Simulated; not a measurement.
# BeZnF4: one candidate of a structure search, part 2 of 3

Aim: relax a trial structure of BeZnF4 and see where it ends.

DFT PBE, scalar-relativistic, plane waves, PAW. The steps go on from the part before.

### Step 4. A loose first relaxation

Contents of input.yaml:

```yaml
crystal:
  lattice:
    - [6.2364035, 0.0, 0.0]
    - [0.0, 6.2364035, 0.0]
    - [0.0, 0.0, 6.2364035]
  atoms:
    - { symbol: Be, position: [0.0, 0.5, 0.0] }
    - { symbol: Be, position: [0.0, 0.0, 0.5] }
    - { symbol: Be, position: [0.5, 0.0, 0.0] }
    - { symbol: Zn, position: [0.5, 0.0, 0.5] }
    - { symbol: Zn, position: [0.5, 0.5, 0.0] }
    - { symbol: Zn, position: [0.0, 0.5, 0.5] }
    - { symbol: F, position: [0.82669083, 0.5, 0.0] }
    - { symbol: F, position: [0.17330917, 0.5, 0.0] }
    - { symbol: F, position: [0.0, 0.5, 0.82669083] }
    - { symbol: F, position: [0.0, 0.5, 0.17330917] }
    - { symbol: F, position: [0.82669083, 0.0, 0.5] }
    - { symbol: F, position: [0.17330917, 0.0, 0.5] }
    - { symbol: F, position: [0.0, 0.82669083, 0.5] }
    - { symbol: F, position: [0.0, 0.17330917, 0.5] }
    - { symbol: F, position: [0.5, 0.0, 0.82669083] }
    - { symbol: F, position: [0.5, 0.0, 0.17330917] }
    - { symbol: F, position: [0.5, 0.82669083, 0.0] }
    - { symbol: F, position: [0.5, 0.17330917, 0.0] }
basis:
  ecutwfc: 420
kpoints:
  mp_grid: { grid: [4, 4, 4] }
hamiltonian:
  xc: pbe
scf:
  occupations: { method: gaussian, width: 0.1 }
  lower_state_search: "off"
output:
  forces: true
  stress: true
  eigenvalues: true
relax:
  adjacent_minimum: "off"
  f_tol: 0.04
  max_steps: 70
  cell: { stress_tol: 0.4 }
```

Launch:

```sh
> dft run input.yaml --threads 1 --pin off --max-ram 2560MiB --backend cpu --events-out ev --progress --plain --runs-dir out
```

Standard output:

```text
Warning: RAYON_NUM_THREADS=1 ignored (pool sized by the plan → 1); use --threads N
Engine: dft, x86_64-unknown-linux-gnu
Pseudopotentials: kind: paw
Pseudopotential: Be, paw, valence charge 2, recommended cutoff 420 eV (normal), Be.paw
Pseudopotential: Zn, paw, valence charge 12, recommended cutoff 420 eV (normal), Zn.paw
Pseudopotential: F, paw, valence charge 7, recommended cutoff 420 eV (normal), F.paw
Functional definition: PBE
  parameter kappa = 0.804
  parameter beta = 0.06672455060314922
  exchange = pbe_x(kappa = kappa, mu = beta*pi^2/3)
  correlation = pbe_c(beta = beta)
Crystal: 18 atoms, lattice volume = 242.551 Å³
Basis set: ecut = 420 eV, 4729 PW (Γ), exchange–correlation on 90×90×90 points (8 copies of the dense FFT grid, shifted against one another)
Bands: 81, of which v1, the nominal top of the filled ones, is band 63 counted from 1 (62 counted from 0)
Symmetry: 48 space group operations
Space group: Pm-3m (ITA 221), of the structure as read, at distance tolerance 6.2e-5 Å
k-points: 10 of 64
Non-local potential: Be, projectors of the file, l = 0: 2, l = 1: 2, l = 2: 1
Non-local potential: Zn, projectors of the file, l = 0: 2, l = 1: 2, l = 2: 3, l = 3: 1
Non-local potential: F, projectors of the file, l = 0: 2, l = 1: 2, l = 2: 1
PAW form: soft (Blöchl's): semilocal exchange-correlation on the pseudo side does not see the compensation charge
PAW one-centre angular grid: Be, 110 points (default); XC on 64 Gauss nodes
PAW one-centre angular grid: Zn, 590 points (default); XC on 64 Gauss nodes
PAW one-centre angular grid: F, 110 points (default); XC on 64 Gauss nodes
Initial density: superposition of atomic densities (neutral atoms: chi_scale 0, normalization atom), corrected by the library's trained network
Initial wavefunctions: pseudopotential atomic-orbital guess
Functional: x = pbe(κ = 0.804, μ = 0.2195149727645171), c = pbe(β = 0.06672455060314922)
SCF iter   1: F=—  HF=-19846.814587 eV  |F-HF|=—  |Δ(HF+E_count)|=         —  Δρ=4.49e-2  dr2=7.70e0  ethr=1.77e-3  ⟨swp⟩=5.9  Hψ=3527  notcnv=0  defer=34
preconditioner: auto → LDOS  [metal: Δε(μ)=0.010 eV  Ē_g=16.136 eV  σ=0.100 eV  W_gap=0.06  n_scr=56 (ndim 8)  ℏωp=26.8 eV  f_vac=0.367  D(μ)=14.91/eV (n_scr^D=146)  β→1.0]
SCF iter   2: F=—  HF=-19844.642835 eV  |F-HF|=—  |Δ(HF+E_count)|=    2.17e0  Δρ=2.57e-2  dr2=3.95e-1  ethr=1.77e-3  ⟨swp⟩=3.0  Hψ=1661  notcnv=0  defer=105
SCF iter   3: F=—  HF=-19844.792480 eV  |F-HF|=—  |Δ(HF+E_count)|=   1.50e-1  Δρ=8.88e-3  dr2=1.15e-1  ethr=3.14e-4  ⟨swp⟩=2.0  Hψ=1382  notcnv=0  defer=105
SCF iter   4: F=—  HF=-19844.793825 eV  |F-HF|=—  |Δ(HF+E_count)|=   1.35e-3  Δρ=6.22e-3  dr2=6.88e-2  ethr=9.09e-5  ⟨swp⟩=2.0  Hψ=1514  notcnv=0  defer=105
SCF iter   5: F=—  HF=-19844.778026 eV  |F-HF|=—  |Δ(HF+E_count)|=   1.58e-2  Δρ=2.58e-3  dr2=1.57e-2  ethr=5.46e-5  ⟨swp⟩=2.0  Hψ=1138  notcnv=0  defer=105
SCF iter   6: F=—  HF=-19844.776846 eV  |F-HF|=—  |Δ(HF+E_count)|=   1.18e-3  Δρ=1.35e-3  dr2=5.55e-3  ethr=1.25e-5  ⟨swp⟩=2.1  Hψ=1295  notcnv=0  defer=103
SCF iter   7: F=—  HF=-19844.776797 eV  |F-HF|=—  |Δ(HF+E_count)|=   4.91e-5  Δρ=3.91e-4  dr2=1.40e-4  ethr=4.40e-6  ⟨swp⟩=2.0  Hψ=994  notcnv=0  defer=103
SCF iter   8: F=—  HF=-19844.776978 eV  |F-HF|=—  |Δ(HF+E_count)|=   1.81e-4  Δρ=6.14e-5  dr2=4.71e-6  ethr=1.11e-7  ⟨swp⟩=2.3  Hψ=1200  notcnv=0  defer=103
SCF iter   9: F=—  HF=-19844.775110 eV  |F-HF|=—  |Δ(HF+E_count)|=   1.87e-3  Δρ=1.60e-5  dr2=2.35e-7  ethr=3.74e-9  ⟨swp⟩=2.1  Hψ=1354  notcnv=0  defer=103
SCF iter  10: F=-19844.775110 eV  HF=-19844.775110 eV  |F-HF|=9.24e-10  |Δ(HF+E_count)|=   9.99e-8  Δρ=1.16e-6  dr2=1.93e-9  ethr=7.94e-11  ⟨swp⟩=11.8  Hψ=4288  notcnv=0
SCF 1 converged in 10 iterations: F = -19844.775110 eV  dr2 = 1.93e-9
relax step   1: F+E_penalty+E_count = -19844.77510975 eV  Δ(F+E_penalty+E_count) = +0.000e0 eV  max|allowed force component| = 5.200e1 eV/Å  Δτ_max = 0.0000 Å  P = +144.811 GPa  Ω = 242.551 Å³  (10 SCF iters, dr2 threshold 1.00e-7 eV, accepted)
[... from here on, the SCF cycles and remarks between the steps are left out ...]
relax step   2: F+E_penalty+E_count = -19924.73025772 eV  Δ(F+E_penalty+E_count) = -7.996e1 eV  max|allowed force component| = 1.448e1 eV/Å  Δτ_max = 0.1647 Å  P = +39.063 GPa  Ω = 279.531 Å³  energy of the carried Pulay correction = -1.107e-1 eV  (8 SCF iters, dr2 threshold 1.80e-6 eV, accepted)
relax step   3: F+E_penalty+E_count = -19936.73912792 eV  Δ(F+E_penalty+E_count) = -1.201e1 eV  max|allowed force component| = 7.246e0 eV/Å  Δτ_max = 0.0666 Å  P = +18.605 GPa  Ω = 297.211 Å³  energy of the carried Pulay correction = -1.583e-1 eV  (8 SCF iters, dr2 threshold 1.80e-6 eV, accepted)
relax step   4: F+E_penalty+E_count = -19942.18815053 eV  Δ(F+E_penalty+E_count) = -5.449e0 eV  max|allowed force component| = 2.325e0 eV/Å  Δτ_max = 0.0711 Å  P = +6.053 GPa  Ω = 314.064 Å³  energy of the carried Pulay correction = -2.009e-1 eV  (7 SCF iters, dr2 threshold 1.80e-6 eV, accepted)
relax step   5: F+E_penalty+E_count = -19943.05671132 eV  Δ(F+E_penalty+E_count) = -8.686e-1 eV  max|allowed force component| = 1.188e-1 eV/Å  Δτ_max = 0.0488 Å  P = -0.532 GPa  Ω = 328.447 Å³  energy of the carried Pulay correction = -2.353e-1 eV  (7 SCF iters, dr2 threshold 1.80e-6 eV, accepted)
relax step   6: F+E_penalty+E_count = -19943.06385441 eV  Δ(F+E_penalty+E_count) = -7.143e-3 eV  max|allowed force component| = 1.372e-2 eV/Å  Δτ_max = 0.0030 Å  P = -0.066 GPa  Ω = 327.250 Å³  energy of the carried Pulay correction = -2.325e-1 eV  (5 SCF iters, dr2 threshold 8.82e-7 eV, accepted)
relax step   7: F+E_penalty+E_count = -19944.74733345 eV  Δ(F+E_penalty+E_count) = -1.683e0 eV  max|allowed force component| = 7.697e-4 eV/Å  Δτ_max = 0.0000 Å  P = +6.935 GPa  Ω = 327.250 Å³  stress off target by 6.93e0 GPa  SCF on the basis re-selected at this cell (its energy is not comparable with the rows above)  (8 SCF iters)
relax step   8: F+E_penalty+E_count = -19945.25739374 eV  Δ(F+E_penalty+E_count) = -5.101e-1 eV  max|allowed force component| = 3.641e-1 eV/Å  Δτ_max = 0.0107 Å  P = +1.607 GPa  Ω = 352.047 Å³  energy of the carried Pulay correction = -9.818e-2 eV  (7 SCF iters, dr2 threshold 1.80e-6 eV, accepted)
relax step   9: F+E_penalty+E_count = -19945.27742558 eV  Δ(F+E_penalty+E_count) = -2.003e-2 eV  max|allowed force component| = 8.798e-3 eV/Å  Δτ_max = 0.0093 Å  P = +0.154 GPa  Ω = 360.051 Å³  energy of the carried Pulay correction = -1.445e-1 eV  (6 SCF iters, dr2 threshold 1.80e-6 eV, accepted)
relax step  10: F+E_penalty+E_count = -19945.44665631 eV  Δ(F+E_penalty+E_count) = -1.692e-1 eV  max|allowed force component| = 1.017e-2 eV/Å  Δτ_max = 0.0000 Å  P = +0.399 GPa  Ω = 360.051 Å³  stress off target by 3.99e-1 GPa  SCF on the basis re-selected at this cell (its energy is not comparable with the rows above)  (7 SCF iters)
basis re-selected at this cell: Δ(F+E_penalty+E_count) = -1.692e-1 eV, ΔP = +0.246 GPa vs the last step (what re-selecting the basis moved, of the pressure what is left beyond the Pulay correction that the steps carried, after the strain that the cell walked since its last selection, with what the two solves' SCF thresholds leave and, on support functions, any second-order correction that the steps lacked; it is no measure of the basis error at this ecutwfc). This SCF's stress stands 3.99e-1 GPa from its target on what of the cell is left free (relax.cell.stress_tol is 4.00e-1 GPa) and its largest allowed force component is 1.02e-2 eV/Å (relax.f_tol is 4.00e-2 eV/Å): within both
SCF converged after 7 iterations
Free energy (F): -19945.446656 eV
Harris-Foulkes:  -19945.446656 eV  (|F-HF|=6.11e-10)
Internal energy: -19945.446656 eV  (E = F + TS)
E sigma→0 (E₀):  -19945.446656 eV
Fermi energy:    0.098889 eV
--- Per-component energies (eV) ---
  E_band       = -1035.830909
  E_kinetic    = 2926.052595
  E_local      = -19078.091322  (includes V_loc(G=0)·N_el)
  E_nonlocal   = 2764.354284
  E_hartree    = 7905.598341
  E_xc         = -1415.940900
  E_vxc        = -1429.323483  (∫ρ·V_xc dr)
  E_paw        = -8094.374721  (= ΣΔE_a)
  E_vpaw       = -2030.040963  (= ΣTr[D̂ρ^β])
  E_aug_tail   = 0.024028  (compensation charges beyond the density's cutoff)
  E_ewald      = -4953.068961
  E_smearing   = -0.000000  (= −TS)
  E_closure    = -0.000000  (closes the sum)
  Σ components = -19945.446656   (vs F -19945.446656, Δ=0.00e0)
--- Forces (eV/Å), atoms counted from 1 ---
  atom   1  Be    -0.00000000    -0.00000000    -0.00000000
  atom   2  Be    -0.00000000     0.00000000    -0.00000000
  atom   3  Be     0.00000000     0.00000000     0.00000000
  atom   4  Zn    -0.00000000     0.00000000    -0.00000000
  atom   5  Zn     0.00000000    -0.00000000    -0.00000000
  atom   6  Zn     0.00000000     0.00000000    -0.00000000
  atom   7  F     -0.01017244    -0.00000000     0.00000000
  atom   8  F      0.01017244     0.00000000    -0.00000000
  atom   9  F      0.00000000     0.00000000    -0.01017244
  atom  10  F     -0.00000000    -0.00000000     0.01017244
  atom  11  F     -0.01017244    -0.00000000     0.00000000
  atom  12  F      0.01017244     0.00000000    -0.00000000
  atom  13  F     -0.00000000    -0.01017244     0.00000000
  atom  14  F      0.00000000     0.01017244    -0.00000000
  atom  15  F      0.00000000     0.00000000    -0.01017244
  atom  16  F     -0.00000000    -0.00000000     0.01017244
  atom  17  F     -0.00000000    -0.01017244     0.00000000
  atom  18  F      0.00000000     0.01017244    -0.00000000
  max |Σ_I F_I| component: 1.74e-18 eV/Å
--- Stress (GPa, compression-positive) ---
        0.399467       0.000000      -0.000000
        0.000000       0.399467      -0.000000
       -0.000000      -0.000000       0.399467
  P = ⅓ Tr σ = 0.3995 GPa (3.995 kbar)
--- Band table (eV; the first three rows and the last of 10) ---
  k-point 0: bands = ["-23.5030", "-23.3117", "-23.3117", "-22.8652", "-22.8652", "-22.8652", "-22.8644", "-22.8644", "-22.8644", "-22.4317", "-22.4317", "-22.2044", "-8.2057", "-7.9301", "-7.9301", "-6.6253", "-6.6177", "-6.6177", "-6.3266", "-6.3266", "-6.3266", "-6.2732", "-6.2732", "-6.2732", "-6.1593", "-6.1593", "-6.1593", "-6.0517", "-6.0517", "-6.0517", "-5.9213", "-5.9213", "-5.9213", "-5.5391", "-5.1848", "-5.1848", "-4.5103", "-4.5103", "-4.5103", "-4.3325", "-4.3325", "-4.3325", "-3.6429", "-3.6429", "-3.6429", "-3.5831", "-3.5831", "-3.5831", "-3.3746", "-3.3746", "-3.3746", "-3.1721", "-3.1721", "-3.1721", "-3.0338", "-3.0338", "-3.0338", "-3.0086", "-3.0086", "-2.2134", "-2.2134", "-2.2134", "-1.9071", "2.1049", "4.4530", "4.4530", "5.2126", "5.3485", "5.3485", "5.3485", "6.6170", "6.6170", "6.6170", "7.6972", "8.5954", "8.5954", "8.5954", "8.7144", "8.7144", "9.2524", "9.2524"]
[... 3 lines left out ...]
--- Relaxed structure (8 steps of the walk, 8 accepted, 2 SCFs on fresh bases) ---
  F+E_penalty+E_count = -19945.44665631 eV   max|allowed force component| = 1.017e-2 eV/Å   (the final SCF, on the basis selected at the relaxed cell)
  cell:  # Å, volume = 360.0513 Å³
    - [7.114124723171183, 2.6160548411259955e-33, 3.723464559148656e-33]
    - [-2.5197583439066333e-33, 7.114124723171183, 2.5679065925163143e-34]
    - [-2.3111159332646834e-33, 0.0, 7.114124723171183]
  atoms:
    - { symbol: Be, position: [-7.108555782808454e-19, 0.5, -9.272029281924097e-20] }
    - { symbol: Be, position: [-7.108555782808439e-19, -5.254149926423618e-19, 0.5] }
    - { symbol: Be, position: [0.5, -5.254149926423635e-19, -9.272029281923954e-20] }
    - { symbol: Zn, position: [0.5, -5.254149926423624e-19, 0.5] }
    - { symbol: Zn, position: [0.5, 0.5, -9.27202928192401e-20] }
    - { symbol: Zn, position: [-7.108555782808457e-19, 0.5, 0.5] }
    - { symbol: F, position: [0.7710706590871245, 0.5, -9.272029281924012e-20] }
    - { symbol: F, position: [0.22892934091287556, 0.5, -9.27202928192407e-20] }
    - { symbol: F, position: [-7.10855578280843e-19, 0.5, 0.7710706590871245] }
    - { symbol: F, position: [-7.10855578280845e-19, 0.5, 0.22892934091287556] }
    - { symbol: F, position: [0.7710706590871245, -5.254149926423596e-19, 0.5] }
    - { symbol: F, position: [0.22892934091287556, -5.254149926423589e-19, 0.5] }
    - { symbol: F, position: [-7.108555782808431e-19, 0.7710706590871245, 0.5] }
    - { symbol: F, position: [-7.1085557828084505e-19, 0.22892934091287562, 0.5] }
    - { symbol: F, position: [0.5, -5.254149926423636e-19, 0.7710706590871245] }
    - { symbol: F, position: [0.5, -5.254149926423637e-19, 0.22892934091287556] }
    - { symbol: F, position: [0.5, 0.7710706590871245, -9.272029281924042e-20] }
    - { symbol: F, position: [0.5, 0.22892934091287556, -9.272029281924099e-20] }
```

Run time: 7 min. Hardware: 1 thread of Intel Xeon at 2.50GHz (Skylake/Cascade Lake), shared host; peak memory 0.69 GiB.

Relaxation path:

```csv
step,energy from step 1 (eV/cell),largest force component (eV/Å),pressure (GPa),volume (Å³)
1,0.0000,52.0004,144.81,242.55
2,-79.9551,14.4815,39.06,279.53
3,-91.9640,7.2455,18.60,297.21
4,-97.4130,2.3251,6.05,314.06
5,-98.2816,0.1188,-0.53,328.45
6,-98.2887,0.0137,-0.07,327.25
7,-99.9722,0.0008,6.93,327.25
8,-100.4823,0.3641,1.61,352.05
9,-100.5023,0.0088,0.15,360.05
10,-100.6715,0.0102,0.40,360.05
```

Step 1 is the start. Steps 7, 10 each repeat the geometry before them on a plane-wave basis chosen anew, so the energy can jump there without any move.

|  | before | after | change |
| --- | --- | --- | --- |
| a (Å) | 6.236 | 7.114 | +14.1 % |
| b (Å) | 6.236 | 7.114 | +14.1 % |
| c (Å) | 6.236 | 7.114 | +14.1 % |
| volume (Å³/atom) | 13.48 | 20.00 | +48.4 % |
| shortest distance (Å) | 1.081 | 1.629 | +50.7 % |
| space group (0.01 Å) | Pm-3m | Pm-3m | same |

The run keeps the 48 symmetry operations of the start, so it could not have lowered the symmetry.

(Part 2 of 3 ends here.)
